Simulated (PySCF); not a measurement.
# GeF2 (SMILES [F][Ge][F]) at r2SCAN/cc-pVDZ

What is the vertical ionisation energy of GeF2 at r2SCAN/cc-pVDZ? 

Program for the calculation: PySCF 2.14.0.

## 1. The system as given

GeF2: 3 atoms, total charge 0, spin state singlet. SMILES: `[F][Ge][F]`. Geometry: relaxed at PBE0-D4/def2-TZVP.

Bond lengths: F1–Ge2 1.745 Å, Ge2–F3 1.745 Å. Angles: F1–Ge2–F3 97.2°.

## 2. A single-point energy at r2SCAN/cc-pVDZ

run.py

```python
from pyscf import gto, dft

molecule = gto.M(
    atom='''
F   -0.675900  -1.101800  -0.497500
Ge   0.637500  -0.295200   0.320200
F    0.027600   1.332100   0.164100
''',
    spin=0,
    charge=0,
    max_memory=1860,
    verbose=4,
    basis='cc-pvdz',
)

calc0 = dft.RKS(molecule, xc='r2scan')
calc0.grids.level = 1
calc0.conv_tol = 1e-10
calc0.kernel()
if not calc0.converged:
    calc0 = calc0.newton().run(calc0.mo_coeff, calc0.mo_occ)

etot = calc0.e_tot
print('E = %.10f Eh' % etot)
```

Launch:

```
$ OMP_NUM_THREADS=1 python run.py
```

Log:

```text
PySCF version 2.14.0

[INPUT] num. atoms = 3
[INPUT] num. electrons = 50
[INPUT] charge = 0
[INPUT] spin (= nelec alpha-beta = 2S) = 0
[INPUT] symmetry False subgroup None
[INPUT] Mole.unit = angstrom
[INPUT] Symbol           X                Y                Z      unit          X                Y                Z       unit  Magmom
[INPUT]  1 F     -0.675900000000  -1.101800000000  -0.497500000000 AA   -1.277265887594  -2.082100244046  -0.940138746971 Bohr   0.0
[INPUT]  2 Ge     0.637500000000  -0.295200000000   0.320200000000 AA    1.204700404410  -0.557847151972   0.605090305086 Bohr   0.0
[INPUT]  3 F      0.027600000000   1.332100000000   0.164100000000 AA    0.052156441038   2.517304170533   0.310104057041 Bohr   0.0

nuclear repulsion = 191.062717693672
number of shells = 16
number of NR pGTOs = 129
number of NR cGTOs = 55
basis = cc-pvdz
ecp = {}

******** <class 'pyscf.dft.rks.RKS'> ********
method = RKS
initial guess = minao
damping factor = 0
level_shift factor = 0
DIIS = <class 'pyscf.scf.diis.CDIIS'>
diis_start_cycle = 1
diis_space = 8
diis_damp = 0
SCF conv_tol = 1e-10
SCF conv_tol_grad = None
SCF max_cycles = 50
direct_scf = True
direct_scf_tol = 1e-13
XC library pyscf.dft.libxc version 7.0.0
    S. Lehtola, C. Steigemann, M. J.T. Oliveira, and M. A.L. Marques.,  SoftwareX 7, 1–5 (2018)
XC functionals = r2scan
    J. W. Furness, A. D. Kaplan, J. Ning, J. P. Perdew, and J. Sun.,  J. Phys. Chem. Lett. 11, 8208-8215 (2020)
    J. W. Furness, A. D. Kaplan, J. Ning, J. P. Perdew, and J. Sun.,  J. Phys. Chem. Lett. 11, 9248-9248 (2020)
    J. W. Furness, A. D. Kaplan, J. Ning, J. P. Perdew, and J. Sun.,  J. Phys. Chem. Lett. 11, 8208-8215 (2020)
    J. W. Furness, A. D. Kaplan, J. Ning, J. P. Perdew, and J. Sun.,  J. Phys. Chem. Lett. 11, 9248-9248 (2020)
radial grids:
    Treutler-Ahlrichs [JCP 102, 346 (1995); DOI:10.1063/1.469408] (M4) radial grids

becke partition: Becke, JCP 88, 2547 (1988); DOI:10.1063/1.454033
pruning grids: <function nwchem_prune>
grids dens level: 1
symmetrized grids: False
atomic radii adjust function: <function treutler_atomic_radii_adjust>
small_rho_cutoff = 0
Set gradient conv threshold to 1e-05
Initial guess from minao.
tot grids = 18016
init E= -2276.09829533071
  HOMO = -0.303730111446557  LUMO = -0.10965949047632  gap/eV = 5.28093
cycle= 1 E= -2276.48340258796  delta_E= -0.385  |g|= 0.923  |ddm|= 1.42
  HOMO = -0.158647953415881  LUMO = -0.0908112030874384  gap/eV = 1.84593
cycle= 2 E= -2275.35064932621  delta_E= 1.13  |g|= 2.56  |ddm|=    2
  HOMO = -0.281552725699635  LUMO = -0.110567035807728  gap/eV = 4.65276
cycle= 3 E= -2276.64111640794  delta_E= -1.29  |g|= 0.0622  |ddm|= 1.53
  HOMO = -0.286903059626592  LUMO = -0.116693721417669  gap/eV = 4.63163
cycle= 4 E= -2276.64250408802  delta_E= -0.00139  |g|= 0.035  |ddm|= 0.13
  HOMO = -0.285752238532328  LUMO = -0.115823348426425  gap/eV = 4.62400
cycle= 5 E= -2276.64284346323  delta_E= -0.000339  |g|= 0.00568  |ddm|= 0.0321
  HOMO = -0.285373745546909  LUMO = -0.115281273143127  gap/eV = 4.62845
cycle= 6 E= -2276.642848223  delta_E= -4.76e-06  |g|= 0.00358  |ddm|= 0.00576
  HOMO = -0.285365532017453  LUMO = -0.115233784848439  gap/eV = 4.62952
cycle= 7 E= -2276.64285056498  delta_E= -2.34e-06  |g|= 0.000468  |ddm|= 0.00233
  HOMO = -0.285426336125003  LUMO = -0.115271314736075  gap/eV = 4.63015
cycle= 8 E= -2276.64285060207  delta_E= -3.71e-08  |g|= 4.35e-05  |ddm|= 0.000343
  HOMO = -0.28542594843756  LUMO = -0.115271561185316  gap/eV = 4.63014
cycle= 9 E= -2276.64285060258  delta_E= -5.05e-10  |g|= 5.35e-06  |ddm|= 4.53e-05
  HOMO = -0.285426111928739  LUMO = -0.115271801127513  gap/eV = 4.63013
cycle= 10 E= -2276.64285060258  delta_E= -2.73e-12  |g|= 1.16e-06  |ddm|= 5.89e-06
  HOMO = -0.28542590304461  LUMO = -0.115271677570794  gap/eV = 4.63013
Extra cycle  E= -2276.64285060259  delta_E= -7.28e-12  |g|= 2.05e-06  |ddm|= 2.26e-06
converged SCF energy = -2276.64285060259
E = -2276.6428506026 Eh
```

Run time: 2.2 s. Hardware: 1 thread of Arm Neoverse V1, shared host; peak memory 0.16 GiB.

## 3. The doublet cation, same level

input.xyz

```xyz
3

F     -0.675900    -1.101800    -0.497500
Ge     0.637500    -0.295200     0.320200
F      0.027600     1.332100     0.164100
```

run.py

```python
from pyscf import gto, dft

mol = gto.Mole()
mol.atom = 'input.xyz'
mol.verbose = 3
mol.basis = 'cc-pvdz'
mol.max_memory = 1860
mol.spin = 1
mol.charge = 1
mol.build()

mf = dft.UKS(mol)
mf.xc = 'r2scan'
mf.grids.level = 1
mf.conv_tol = 1e-10
mf.kernel()
if not mf.converged:
    mf = mf.newton().run(mf.mo_coeff, mf.mo_occ)

etot = mf.e_tot
print('E = %.10f Eh' % etot)
```

Launch:

```
$ OMP_NUM_THREADS=1 python run.py
```

Log:

```text
converged SCF energy = -2276.22368248648  <S^2> = 0.75606551  2S+1 = 2.0060563
E = -2276.2236824865 Eh
```

Run time: 3.9 s. Hardware: 1 thread of Arm Neoverse V1, shared host; peak memory 0.17 GiB.

## 4. Summary of results

Level: r2SCAN/cc-pVDZ.

| quantity | value |
| --- | --- |
| singlet GeF2: total energy | -2276.64285 Eh |
| singlet GeF2: dipole moment | 2.19 D |
| singlet GeF2: HOMO energy | -7.77 eV |
| singlet GeF2: LUMO energy | -3.14 eV |
| singlet GeF2: HOMO–LUMO gap | 4.63 eV |
| doublet cation: total energy | -2276.22368 Eh |
| doublet cation: HOMO energy (highest over α and β) | -16.93 eV |
| doublet cation: LUMO energy (lowest over α and β) | -14.90 eV |
| doublet cation: ⟨S²⟩ | 0.756 |
| vertical ionisation energy (to the doublet cation) | 11.406 eV |

**Reading.** Removing an electron at fixed nuclei costs 11.41 eV (263 kcal/mol). The negative HOMO energy of the first species, 7.77 eV, lies 3.64 eV below that difference. Mulliken charges (singlet GeF2) run from -0.36 on F3 to +0.72 on Ge2; they depend strongly on the basis. Mulliken charges (doublet cation) run from -0.16 on F3 to +1.33 on Ge2.
